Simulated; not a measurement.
# AlNi2: an energy map of one atom

This session takes AlNi2 and sets out to map the energy of atom 3 (Ni) over a plane.

Program: an electronic-structure code. Level of theory: DFT PBEsol, scalar-relativistic, plane waves, PAW. These are calculated values, not measurements.

2 further runs of the same task are left out: 1 that didn't finish, 1 set aside as unsound or not needed. Runs told in other sessions of the task aren't counted.

### Step 1. The system as given

The structure is trigonal, space group P-3m1 (No. 164). Conventional cell: a = 3.975 Å, b = 3.975 Å, c = 4.906 Å, α = 90.00°, β = 90.00°, γ = 120.00°. Around Al (site symmetry 3m) lie 8 Ni at 2.37 to 2.48 Å. Around Ni (site symmetry 3m) lie 5 Al at 2.37 to 2.48 Å and 3 Ni at 2.47 Å. Ni (site symmetry -3m) is surrounded by 8 Ni at 2.45 to 2.47 Å and 6 Al at 2.75 Å. Ni (site symmetry -3m) has 8 Ni at 2.45 to 2.76 Å and 6 Al at 2.48 Å in its first shell of neighbours.

Coordinates:

```xyz
6
Lattice="3.9749 0.0000 0.0000 -1.9874 3.4424 0.0000 0.0000 0.0000 4.9060" Properties=species:S:1:pos:R:3 pbc="T T T"
Al    0.0000    2.2949    0.9448
Al    1.9874    1.1475    3.9612
Ni    0.0000    2.2949    3.3731
Ni    1.9874    1.1475    1.5330
Ni    0.0000    0.0000    2.4530
Ni    0.0000    0.0000    0.0000
```

It goes back to an entry of the Materials Project, which need not be the stable form.

It is the result of an earlier relaxation at this level (volume 11.19 Å³/atom; gap on the mesh: none (metal)).

### Step 2. Zero of energy

The reference gives a free energy of -24272.0465 eV, pressure 0.03 GPa, largest force 0.011 eV/Å and gap on the mesh none (metal). It was computed beforehand with the settings of the runs below.

### Step 3. Next: an energy map of one atom

Atom 3 (Ni) is moved by p along (0.000, 1.000, 0.000) and q along (0.000, 0.000, 1.000) (Å), all else fixed; its images in the other cells move with it. Points alike by symmetry are run once.

### Step 4. Point p = -0.450, q = -0.450

Input file input.yaml:

```yaml
crystal:
  lattice:
    - [3.9748989536, 0.0, 0.0]
    - [-1.9874494768, 3.4423634713, 0.0]
    - [0.0, 0.0, 4.9060444288]
  atoms:
    - { symbol: Al, position: [0.3333333333, 0.6666666667, 0.1925788628] }
    - { symbol: Al, position: [0.6666666667, 0.3333333333, 0.8074211372] }
    - { symbol: Ni, position: [0.267971264, 0.5359425279, 0.595813678] }
    - { symbol: Ni, position: [0.6666666667, 0.3333333333, 0.3124627336] }
    - { symbol: Ni, position: [0.0, 0.0, 0.5] }
    - { symbol: Ni, position: [0.0, 0.0, 0.0] }
basis:
  ecutwfc: 420
kpoints:
  mp_grid: { grid: [12, 12, 10] }
hamiltonian:
  xc: pbesol
scf:
  occupations: { method: gaussian, width: 0.15 }
output:
  forces: true
  stress: true
  eigenvalues: true
```

Started as:

```console
dft run input.yaml --threads 2 --pin off --max-ram 5120MiB --backend cpu --events-out ev --progress --plain --runs-dir out
```

The program printed (excerpt; [...] marks lines left out):

```text
Warning: RAYON_NUM_THREADS=2 ignored (pool sized by the plan → 2); use --threads N
[...]
Pseudopotentials: kind: paw
Pseudopotential: Al, paw, valence charge 3, recommended cutoff 420 eV (normal), Al.paw
Pseudopotential: Ni, paw, valence charge 18, recommended cutoff 420 eV (normal), Ni.paw
Functional definition: PBEsol
[...]
Crystal: 6 atoms, lattice volume = 67.130 Å³
Basis set: ecut = 420 eV, 1337 PW (Γ), exchange–correlation on 54×54×72 points (8 copies of the dense FFT grid, shifted against one another)
Bands: 47, of which v1, the nominal top of the filled ones, is band 39 counted from 1 (38 counted from 0)
Symmetry: 2 space group operations
Space group: Cm (ITA 8), of the structure as read, at distance tolerance 4.1e-5 Å
k-points: 398 of 1440 (time reversal used)
[...]
SCF iter   1: F=—  HF=-24269.976964 eV  |F-HF|=—  |Δ(HF+E_count)|=         —  Δρ=2.43e-2  dr2=2.34e-1  ethr=1.77e-3  ⟨swp⟩=6.4  Hψ=71593  notcnv=0  defer=26
[...]
SCF iter   8: F=-24269.941203 eV  HF=-24269.941203 eV  |F-HF|=1.74e-8  |Δ(HF+E_count)|=   1.09e-7  Δρ=5.36e-6  dr2=2.05e-8  ethr=1.28e-10  ⟨swp⟩=8.4  Hψ=82510  notcnv=0
[...]
SCF converged after 8 iterations
Free energy (F): -24269.941203 eV
[...]
E sigma→0 (E₀):  -24269.918079 eV
Entropy (-TS):   -0.046248 eV (-7.708 meV/atom)
Fermi energy:    15.683485 eV
[...]
--- Forces (eV/Å), atoms counted from 1 ---
  atom   1  Al     0.00000000     0.84388836    -3.66752048
  atom   2  Al     0.00000000    -0.56458214     0.25051014
  atom   3  Ni     0.00000000     6.77010590     5.25004805
  atom   4  Ni     0.00000000    -0.23714105    -0.57057249
  atom   5  Ni     0.00000000    -6.89912392    -1.43215217
  atom   6  Ni     0.00000000     0.08687933     0.16970104
[...]
--- Stress (GPa, compression-positive) ---
        2.987868       0.000000       0.000000
        0.000000      27.409713       3.316235
        0.000000       3.316232      16.315189
  P = ⅓ Tr σ = 15.5709 GPa (155.709 kbar)
--- Band table (eV; the first three rows and the last of 398) ---
[...]
```

Wall time 99 s (2 threads of Intel Xeon at 2.50GHz (Skylake/Cascade Lake), shared host); peak memory 1.1 GiB.

### Step 5. p = -0.450, q = 0.000

Edit input.yaml of step 4 so:

```diff
@@ -8,3 +8,3 @@
     - { symbol: Al, position: [0.6666666667, 0.3333333333, 0.8074211372] }
-    - { symbol: Ni, position: [0.267971264, 0.5359425279, 0.595813678] }
+    - { symbol: Ni, position: [0.267971264, 0.5359425279, 0.6875372664] }
     - { symbol: Ni, position: [0.6666666667, 0.3333333333, 0.3124627336] }
@@ -24 +24,5 @@
   eigenvalues: true
+  write_density: true
+  write_potential: true
+  elf: true
+  volumetric_format: npy
```

Started as:

```console
dft run input.yaml --threads 2 --pin off --max-ram 5120MiB --backend cpu --events-out ev --progress --plain --runs-dir out
```

The program printed (excerpt; [...] marks lines left out):

```text
[...]
SCF converged after 8 iterations
Free energy (F): -24271.052263 eV
[...]
E sigma→0 (E₀):  -24271.033147 eV
Entropy (-TS):   -0.038232 eV (-6.372 meV/atom)
Fermi energy:    15.639809 eV
[...]
--- Forces (eV/Å), atoms counted from 1 ---
  atom   1  Al     0.00000000     0.04863392     0.02792298
  atom   2  Al     0.00000000    -1.31471574     0.57323077
  atom   3  Ni     0.00000000     5.05101719     0.17910799
  atom   4  Ni     0.00000000    -0.00025716    -0.12507905
  atom   5  Ni     0.00000000    -3.27512569    -1.04078148
  atom   6  Ni     0.00000000    -0.50951765     0.38559946
[...]
--- Stress (GPa, compression-positive) ---
        7.712615       0.000000       0.000000
        0.000000      12.172001       2.829779
        0.000000       2.829777       4.167411
  P = ⅓ Tr σ = 8.0173 GPa (80.173 kbar)
--- Band table (eV; the first three rows and the last of 398) ---
[...]
```

Run time: 2.3 min. Hardware: 2 threads of Intel Xeon at 2.50GHz (Skylake/Cascade Lake), shared host; peak memory 1.1 GiB.

Axes a, b and c in the maps are those of this run's conventional cell (a, b, c = 6.885, 3.975, 4.906 Å).

Density in a lattice plane of the grid's cell (edges 6.88 and 4.91 Å, at 0.000 of the third edge), which holds Al and Ni.

Ten even steps from ' ' (0.06 e/Å³) to '@' (60.59 e/Å³):
```
--..                                          ..
                                                
            ....                                
          ::****..                              
          ..++==..                              
--..                                          ..
@@==                                          ==
--..                                          ..
                              --++--            
                              ==##==            
                                ..              
                                                
--..                                          ..
@@==                                          ==
```
Columns run along the first of these edges and rows up along the second, over one cell in 24 and 14 even steps from the bottom left corner. Atoms in the plane (fractional): Al at (0.33, 0.19), Al at (0.67, 0.81), Ni at (0.27, 0.69), Ni at (0.67, 0.31), Ni at (0.00, 0.50), Ni at (0.00, 0.00).

ELF in the same plane.

Ten even steps from '0' (0.02) to '9' (0.73):
```
653234444555664111464235
322332222234541000155322
233323443223530010156432
233335885213442000355432
322334774212455445554222
653223443223344555543235
974232222333332222232247
653234455554322343222235
322246654455323676322222
223456300036434686322332
223465101016633444223432
322355100016642222233222
653246411146655444443235
974235666666666666653247
```
Columns run along the first of these edges and rows up along the second, over one cell in 24 and 14 even steps from the bottom left corner. Atoms in the plane (fractional): Al at (0.33, 0.19), Al at (0.67, 0.81), Ni at (0.27, 0.69), Ni at (0.67, 0.31), Ni at (0.00, 0.50), Ni at (0.00, 0.00).

Both are smooth fields of the valence electrons: close to the nuclei they are not physical.

The highest ELF values outside the cores: 0.57 beside Al, off the lines to its neighbours, 1.0 Å from Al; 0.54 on the Al–Ni line, 1.0 Å from Al; 0.50 in the shell around Al, 1.1 Å from Al.

### Step 6. At p = -0.450, q = 0.450

Edit input.yaml of step 5 so:

```diff
@@ -8,3 +8,3 @@
     - { symbol: Al, position: [0.6666666667, 0.3333333333, 0.8074211372] }
-    - { symbol: Ni, position: [0.267971264, 0.5359425279, 0.6875372664] }
+    - { symbol: Ni, position: [0.267971264, 0.5359425279, 0.7792608548] }
     - { symbol: Ni, position: [0.6666666667, 0.3333333333, 0.3124627336] }
@@ -24,5 +24 @@
   eigenvalues: true
-  write_density: true
-  write_potential: true
-  elf: true
-  volumetric_format: npy
```

Started as:

```console
dft run input.yaml --threads 2 --pin off --max-ram 5120MiB --backend cpu --events-out ev --progress --plain --runs-dir out
```

The program printed (excerpt; [...] marks lines left out):

```text
[...]
SCF converged after 8 iterations
Free energy (F): -24270.135039 eV
[...]
E sigma→0 (E₀):  -24270.117578 eV
Entropy (-TS):   -0.034923 eV (-5.821 meV/atom)
Fermi energy:    15.575327 eV
[...]
--- Forces (eV/Å), atoms counted from 1 ---
  atom   1  Al     0.00000000     0.55782093     3.40584940
  atom   2  Al     0.00000000    -1.99631843    -0.14811746
  atom   3  Ni     0.00000000     4.84439774    -4.66483059
  atom   4  Ni     0.00000000     0.02322138    -0.14221111
  atom   5  Ni     0.00000000    -1.04229275     0.08160216
  atom   6  Ni     0.00000000    -2.38682392     1.46766672
[...]
--- Stress (GPa, compression-positive) ---
       15.681736       0.000000       0.000000
        0.000000      11.526187      -0.655380
        0.000000      -0.655381      14.698854
  P = ⅓ Tr σ = 13.9689 GPa (139.689 kbar)
--- Band table (eV; the first three rows and the last of 398) ---
[...]
```

Run time: 1.7 min. Hardware: 2 threads of Intel Xeon at 2.50GHz (Skylake/Cascade Lake), shared host; peak memory 1 GiB.

### Step 7. p = 0.000, q = -0.450

Edit input.yaml of step 6 so:

```diff
@@ -8,3 +8,3 @@
     - { symbol: Al, position: [0.6666666667, 0.3333333333, 0.8074211372] }
-    - { symbol: Ni, position: [0.267971264, 0.5359425279, 0.7792608548] }
+    - { symbol: Ni, position: [0.3333333333, 0.6666666667, 0.595813678] }
     - { symbol: Ni, position: [0.6666666667, 0.3333333333, 0.3124627336] }
```

Started as:

```console
dft run input.yaml --threads 2 --pin off --max-ram 5120MiB --backend cpu --events-out ev --progress --plain --runs-dir out
```

The program printed (excerpt; [...] marks lines left out):

```text
Warning: RAYON_NUM_THREADS=2 ignored (pool sized by the plan → 2); use --threads N
[...]
[... 4 set-up lines as earlier in the session ...]
[...]
Crystal: 6 atoms, lattice volume = 67.130 Å³
Basis set: ecut = 420 eV, 1337 PW (Γ), exchange–correlation on 54×54×72 points (8 copies of the dense FFT grid, shifted against one another)
Bands: 47, of which v1, the nominal top of the filled ones, is band 39 counted from 1 (38 counted from 0)
Symmetry: 6 space group operations
Space group: P3m1 (ITA 156), of the structure as read, at distance tolerance 4.1e-5 Å
k-points: 162 of 1440 (time reversal used)
[...]
SCF iter   1: F=—  HF=-24271.160877 eV  |F-HF|=—  |Δ(HF+E_count)|=         —  Δρ=2.46e-2  dr2=2.47e-1  ethr=1.77e-3  ⟨swp⟩=6.3  Hψ=29013  notcnv=0  defer=9
[...]
SCF iter   8: F=-24271.125479 eV  HF=-24271.125479 eV  |F-HF|=2.96e-8  |Δ(HF+E_count)|=   3.76e-8  Δρ=6.90e-6  dr2=3.46e-8  ethr=1.28e-10  ⟨swp⟩=8.4  Hψ=33262  notcnv=0
[...]
SCF converged after 8 iterations
Free energy (F): -24271.125479 eV
[...]
E sigma→0 (E₀):  -24271.103957 eV
Entropy (-TS):   -0.043043 eV (-7.174 meV/atom)
Fermi energy:    15.654786 eV
[...]
--- Forces (eV/Å), atoms counted from 1 ---
  atom   1  Al    -0.00000000    -0.00000000    -4.43131724
  atom   2  Al    -0.00000000     0.00000000    -0.25209587
  atom   3  Ni     0.00000000     0.00000000     4.97973268
  atom   4  Ni     0.00000000     0.00000000    -0.22232481
  atom   5  Ni    -0.00000000    -0.00000000    -0.11009476
  atom   6  Ni     0.00000000    -0.00000000     0.03610478
[...]
--- Stress (GPa, compression-positive) ---
        1.805819      -0.000000       0.000000
       -0.000000       1.805819      -0.000000
        0.000000      -0.000000      16.086389
  P = ⅓ Tr σ = 6.5660 GPa (65.660 kbar)
--- Band table (eV; the first three rows and the last of 162) ---
[...]
```

Run time: 42 s. Hardware: 2 threads of Intel Xeon at 2.50GHz (Skylake/Cascade Lake), shared host; peak memory 0.63 GiB.

### Step 8. Changed: ecutwfc 51.4 Ry

Edit input.yaml of step 7 so:

```diff
@@ -13,3 +13,3 @@
 basis:
-  ecutwfc: 420
+  ecutwfc: "51.4 Ry"
 kpoints:
@@ -22,3 +22,3 @@
   forces: true
+  eigenvalues: true
   stress: true
-  eigenvalues: true
```

Started as:

```console
dft run input.yaml --threads 2 --pin off --max-ram 5120MiB --backend cpu --events-out ev --progress --plain --runs-dir out
```

The program printed (excerpt; [...] marks lines left out):

```text
Warning: RAYON_NUM_THREADS=2 ignored (pool sized by the plan → 2); use --threads N
[...]
[... 4 set-up lines as earlier in the session ...]
[...]
Crystal: 6 atoms, lattice volume = 67.130 Å³
Basis set: ecut = 699.3326265218916 eV, 2811 PW (Γ), exchange–correlation on 72×72×90 points (8 copies of the dense FFT grid, shifted against one another)
Bands: 47, of which v1, the nominal top of the filled ones, is band 39 counted from 1 (38 counted from 0)
[... 2 set-up lines as earlier in the session ...]
k-points: 162 of 1440 (time reversal used)
[...]
SCF iter   1: F=—  HF=-24271.170571 eV  |F-HF|=—  |Δ(HF+E_count)|=         —  Δρ=2.52e-2  dr2=2.57e-1  ethr=1.77e-3  ⟨swp⟩=7.1  Hψ=33270  notcnv=0  defer=20
[...]
SCF iter   8: F=-24271.135164 eV  HF=-24271.135164 eV  |F-HF|=5.52e-8  |Δ(HF+E_count)|=   6.92e-8  Δρ=9.42e-6  dr2=5.51e-8  ethr=1.28e-10  ⟨swp⟩=10.2  Hψ=42920  notcnv=0
[...]
SCF converged after 8 iterations
Free energy (F): -24271.135164 eV
[...]
E sigma→0 (E₀):  -24271.113643 eV
Entropy (-TS):   -0.043043 eV (-7.174 meV/atom)
Fermi energy:    15.653301 eV
[...]
--- Forces (eV/Å), atoms counted from 1 ---
  atom   1  Al    -0.00000000    -0.00000000    -4.43006157
  atom   2  Al    -0.00000000     0.00000000    -0.25206840
  atom   3  Ni     0.00000000     0.00000000     4.97831747
  atom   4  Ni    -0.00000000    -0.00000000    -0.22187523
  atom   5  Ni     0.00000000    -0.00000000    -0.11014635
  atom   6  Ni     0.00000000    -0.00000000     0.03585541
[...]
--- Stress (GPa, compression-positive) ---
        1.790701      -0.000000       0.000000
       -0.000000       1.790701      -0.000000
        0.000000       0.000000      16.068197
  P = ⅓ Tr σ = 6.5499 GPa (65.499 kbar)
--- Band table (eV; the first three rows and the last of 162) ---
[...]
```

It took 84 s on 2 threads of Intel Xeon at 2.50GHz (Skylake/Cascade Lake), shared host; peak memory 0.95 GiB.

```tsv
run	ending	energy change	pressure (GPa)	gap (eV)	force (eV/Å)	cycles	time
step 7	converged	0	6.6	0.00	4.98	8	42 s
variant	converged	-1.6 meV/atom	6.5	0.00	4.98	8	84 s
```

Changing the cutoff moves the energy by -1.6 meV/atom. More plane waves (699.333 against 420 eV) lower the energy, so the reference carries at least that much basis error. Cost: 84 s against 42 s.

### Step 9. Point p = 0.000, q = 0.450

Edit input.yaml of step 7 so:

```diff
@@ -8,3 +8,3 @@
     - { symbol: Al, position: [0.6666666667, 0.3333333333, 0.8074211372] }
-    - { symbol: Ni, position: [0.3333333333, 0.6666666667, 0.595813678] }
+    - { symbol: Ni, position: [0.3333333333, 0.6666666667, 0.7792608548] }
     - { symbol: Ni, position: [0.6666666667, 0.3333333333, 0.3124627336] }
```

Started as:

```console
dft run input.yaml --threads 2 --pin off --max-ram 5120MiB --backend cpu --events-out ev --progress --plain --runs-dir out
```

The program printed (excerpt; [...] marks lines left out):

```text
[...]
SCF converged after 8 iterations
Free energy (F): -24271.142445 eV
[...]
E sigma→0 (E₀):  -24271.125353 eV
Entropy (-TS):   -0.034184 eV (-5.697 meV/atom)
Fermi energy:    15.519364 eV
[...]
--- Forces (eV/Å), atoms counted from 1 ---
  atom   1  Al     0.00000000    -0.00000000     3.98388583
  atom   2  Al    -0.00000000     0.00000000    -0.31908897
  atom   3  Ni    -0.00000000     0.00000000    -4.74176184
  atom   4  Ni     0.00000000    -0.00000000    -0.09964180
  atom   5  Ni     0.00000000     0.00000000     0.58002753
  atom   6  Ni     0.00000000    -0.00000000     0.59659789
[...]
--- Stress (GPa, compression-positive) ---
        2.576146      -0.000000       0.000000
       -0.000000       2.576146      -0.000000
        0.000000       0.000000      14.145910
  P = ⅓ Tr σ = 6.4327 GPa (64.327 kbar)
--- Band table (eV; the first three rows and the last of 162) ---
[...]
```

Wall time 42 s (2 threads of Intel Xeon at 2.50GHz (Skylake/Cascade Lake), shared host); peak memory 0.63 GiB.

### Step 10. At p = 0.450, q = -0.450

Edit input.yaml of step 9 so:

```diff
@@ -8,3 +8,3 @@
     - { symbol: Al, position: [0.6666666667, 0.3333333333, 0.8074211372] }
-    - { symbol: Ni, position: [0.3333333333, 0.6666666667, 0.7792608548] }
+    - { symbol: Ni, position: [0.3986954027, 0.7973908054, 0.595813678] }
     - { symbol: Ni, position: [0.6666666667, 0.3333333333, 0.3124627336] }
```

Started as:

```console
dft run input.yaml --threads 2 --pin off --max-ram 5120MiB --backend cpu --events-out ev --progress --plain --runs-dir out
```

The program printed (excerpt; [...] marks lines left out):

```text
Warning: RAYON_NUM_THREADS=2 ignored (pool sized by the plan → 2); use --threads N
[...]
[... 4 set-up lines as earlier in the session ...]
[...]
Crystal: 6 atoms, lattice volume = 67.130 Å³
Basis set: ecut = 420 eV, 1337 PW (Γ), exchange–correlation on 54×54×72 points (8 copies of the dense FFT grid, shifted against one another)
Bands: 47, of which v1, the nominal top of the filled ones, is band 39 counted from 1 (38 counted from 0)
[... 2 set-up lines as earlier in the session ...]
k-points: 398 of 1440 (time reversal used)
[...]
SCF iter   1: F=—  HF=-24270.329524 eV  |F-HF|=—  |Δ(HF+E_count)|=         —  Δρ=2.43e-2  dr2=2.33e-1  ethr=1.77e-3  ⟨swp⟩=6.4  Hψ=71541  notcnv=0  defer=28
[...]
SCF iter   8: F=-24270.294065 eV  HF=-24270.294065 eV  |F-HF|=1.38e-8  |Δ(HF+E_count)|=   6.86e-8  Δρ=5.95e-6  dr2=1.80e-8  ethr=1.28e-10  ⟨swp⟩=8.4  Hψ=82804  notcnv=0
[...]
SCF converged after 8 iterations
Free energy (F): -24270.294065 eV
[...]
E sigma→0 (E₀):  -24270.270751 eV
Entropy (-TS):   -0.046628 eV (-7.771 meV/atom)
Fermi energy:    15.673544 eV
[...]
--- Forces (eV/Å), atoms counted from 1 ---
  atom   1  Al     0.00000000    -0.73987490    -3.66685467
  atom   2  Al     0.00000000     2.43264539     0.71516713
  atom   3  Ni     0.00000000    -4.11553263     4.47675104
  atom   4  Ni     0.00000000     0.74704695    -0.84853284
  atom   5  Ni     0.00000000     1.81396285    -0.73956994
  atom   6  Ni     0.00000000    -0.13826222     0.06304048
[...]
--- Stress (GPa, compression-positive) ---
       12.536558       0.000000       0.000000
        0.000000      10.836844       3.966962
        0.000000       3.966961      17.243553
  P = ⅓ Tr σ = 13.5390 GPa (135.390 kbar)
--- Band table (eV; the first three rows and the last of 398) ---
[...]
```

Wall time 1.7 min (2 threads of Intel Xeon at 2.50GHz (Skylake/Cascade Lake), shared host); peak memory 1.1 GiB.

[end of part 1 of 2]
